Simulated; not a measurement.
# The first electron to leave Zr⁸⁺

Aim: remove one electron from each of the outer sub-shells of Zr⁸⁺ ([Ar] 3d10 4s2 4p2) in turn, let the ion relax, and find the cheapest removal. The parent's configuration is the lowest that an earlier search found at this level.

Method: scalar-relativistic Kohn-Sham, BLYP, spin-polarised, spherical densities, finite nucleus; open shells are filled with parallel spins first. Code: a radial shooting solver on a logarithmic mesh, Libxc functionals.

3 further runs of the same task are left out: 3 set aside as unsound or not needed.

## 1. The atom as given

- element: zirconium (Z = 40)
- charge: +8
- electrons: 32
- configuration: [Ar] 3d10 4s2 4p2
- nuclear rms radius: 4.2694 fm

Outer shells as boxes (Hund's rule):

Zr⁸⁺
```
[Ar] core
3d [↑↓][↑↓][↑↓][↑↓][↑↓]
4s [↑↓]
4p [↑ ][↑ ][  ]
```

In the logs a row gives level, spin channel, occupation and eigenvalue; Etot, Ekin, Encl (electron-nucleus), Eh (Hartree) and Exc are energies, all in hartree; err is the last residual, it the number of iterations.

## 2. The parent, Zr⁸⁺

From an earlier run at this level the parent has E = -3580.575049 hartree and these outer levels (eV):

| level | occupation | energy (eV) |
| --- | --- | --- |
| 3p up | 3 | -445.67 |
| 3p down | 3 | -445.14 |
| 3d up | 5 | -302.85 |
| 3d down | 5 | -302.28 |
| 4s up | 1 | -169.05 |
| 4s down | 1 | -165.58 |
| 4p up | 2 | -143.75 |
| 4p down | 0 | -140.29 |

## 3. Remove 4p: [Ar] 3d10 4s2 4p1

The run's settings:

```text
Z 40
configuration [Ar] 3d10 4s2 4p1
relativity scalar-relativistic
functional b88,lyp
spin polarised
nucleus finite rms 4.2694 fm
c 137.035999084
```

The log of the run:

```text
1s      1   1.0000        -661.04933426
2s      1   1.0000         -96.52271599
2p      1   3.0000         -86.72783347
3s      1   1.0000         -20.44464463
3p      1   3.0000         -17.24644687
3d      1   5.0000         -11.99743803
4s      1   1.0000          -6.90547921
4p      1   1.0000          -5.95426681
1s      2   1.0000        -661.04197257
2s      2   1.0000         -96.51848039
2p      2   3.0000         -86.72092047
3s      2   1.0000         -20.43521419
3p      2   3.0000         -17.23576902
3d      2   5.0000         -11.98581924
4s      2   1.0000          -6.82856359
4p      2   0.0000          -5.87645729
Etot -3574.958378871921
Ekin 3676.685931091445
Encl -8430.260413922015
Eh 1288.3116374263836
Exc -109.69553346773483
err 5.636375012543231e-09
it 18
```

E − E(parent) = 152.84 eV.

## 4. Remove 4s: [Ar] 3d10 4s1 4p2

The run's settings:

```text
Z 40
configuration [Ar] 3d10 4s1 4p2
relativity scalar-relativistic
functional b88,lyp
spin polarised
nucleus finite rms 4.2694 fm
c 137.035999084
```

The log of the run:

```text
1s      1   1.0000        -661.08604917
2s      1   1.0000         -96.56039787
2p      1   3.0000         -86.76532742
3s      1   1.0000         -20.49077611
3p      1   3.0000         -17.29297489
3d      1   5.0000         -12.04435637
4s      1   1.0000          -6.97817550
4p      1   2.0000          -6.02287057
1s      2   1.0000        -661.06224014
2s      2   1.0000         -96.54539961
2p      2   3.0000         -86.74477091
3s      2   1.0000         -20.45986664
3p      2   3.0000         -17.25892332
3d      2   5.0000         -12.00787847
4s      2   0.0000          -6.77446756
4p      2   0.0000          -5.82187556
Etot -3574.1463653120245
Ekin 3675.7978577732065
Encl -8427.43215212632
Eh 1287.2766182908958
Exc -109.7886892498075
err 5.6041657173812434e-09
it 19
```

E − E(parent) = 174.93 eV.

## 5. Remove 3d: [Ar] 3d9 4s2 4p2

The run's settings:

```text
Z 40
configuration [Ar] 3d9 4s2 4p2
relativity scalar-relativistic
functional b88,lyp
spin polarised
nucleus finite rms 4.2694 fm
c 137.035999084
```

The log of the run:

```text
1s      1   1.0000        -661.93802806
2s      1   1.0000         -97.51770411
2p      1   3.0000         -87.71427863
3s      1   1.0000         -21.16941179
3p      1   3.0000         -17.96839750
3d      1   5.0000         -12.75217218
4s      1   1.0000          -7.13936788
4p      1   2.0000          -6.16605202
1s      2   1.0000        -661.92195996
2s      2   1.0000         -97.45380443
2p      2   3.0000         -87.65831195
3s      2   1.0000         -21.07715608
3p      2   3.0000         -17.87359404
3d      2   4.0000         -12.64860845
4s      2   1.0000          -6.99114872
4p      2   0.0000          -6.01986294
Etot -3568.7051516027377
Ekin 3670.5970420902445
Encl -8396.245004118635
Eh 1265.5906736608915
Exc -108.64786323523897
err 4.9033843323113185e-09
it 19
```

E − E(parent) = 323.00 eV.

## 6. Remove 3p: [Ne] 3s2 3p5 3d10 4s2 4p2

The run's settings:

```text
Z 40
configuration [Ne] 3s2 3p5 3d10 4s2 4p2
relativity scalar-relativistic
functional b88,lyp
spin polarised
nucleus finite rms 4.2694 fm
c 137.035999084
```

The log of the run:

```text
1s      1   1.0000        -662.16756615
2s      1   1.0000         -97.45201139
2p      1   3.0000         -87.68900864
3s      1   1.0000         -21.15962294
3p      1   3.0000         -17.95957527
3d      1   5.0000         -12.71593883
4s      1   1.0000          -7.13837839
4p      1   2.0000          -6.16505703
1s      2   1.0000        -662.11170796
2s      2   1.0000         -97.41796319
2p      2   3.0000         -87.63424181
3s      2   1.0000         -21.05447306
3p      2   2.0000         -17.85262807
3d      2   5.0000         -12.61951548
4s      2   1.0000          -6.99089753
4p      2   0.0000          -6.01970045
Etot -3563.4798639940373
Ekin 3665.0717031165877
Encl -8385.848444003288
Eh 1265.8170502618132
Exc -108.52017336915037
err 5.210432792315069e-09
it 19
```

E − E(parent) = 465.18 eV.

## 7. What came out

| case | final configuration | Δ-SCF (eV) | −ε of the level emptied (eV) |
| --- | --- | --- | --- |
| remove 4p | [Ar] 3d10 4s2 4p1 | 152.84 | 143.75 |
| remove 4s | [Ar] 3d10 4s1 4p2 | 174.93 | 165.58 |
| remove 3d | [Ar] 3d9 4s2 4p2 | 323.00 | 302.28 |
| remove 3p | [Ne] 3s2 3p5 3d10 4s2 4p2 | 465.18 | 445.14 |

What this shows: Removal from 4p costs least (152.84 eV), ahead of 4s (174.93 eV). 4p is also the highest occupied level of the parent. NIST lists 153 eV (theoretical), between the same two configurations. Open shells are spherical and high-spin; term and fine-structure splittings are not resolved.

Cost: 5 timed runs behind this took 0.13 to 0.15 s of wall time each (median 0.14 s), on one thread (processor not recorded).
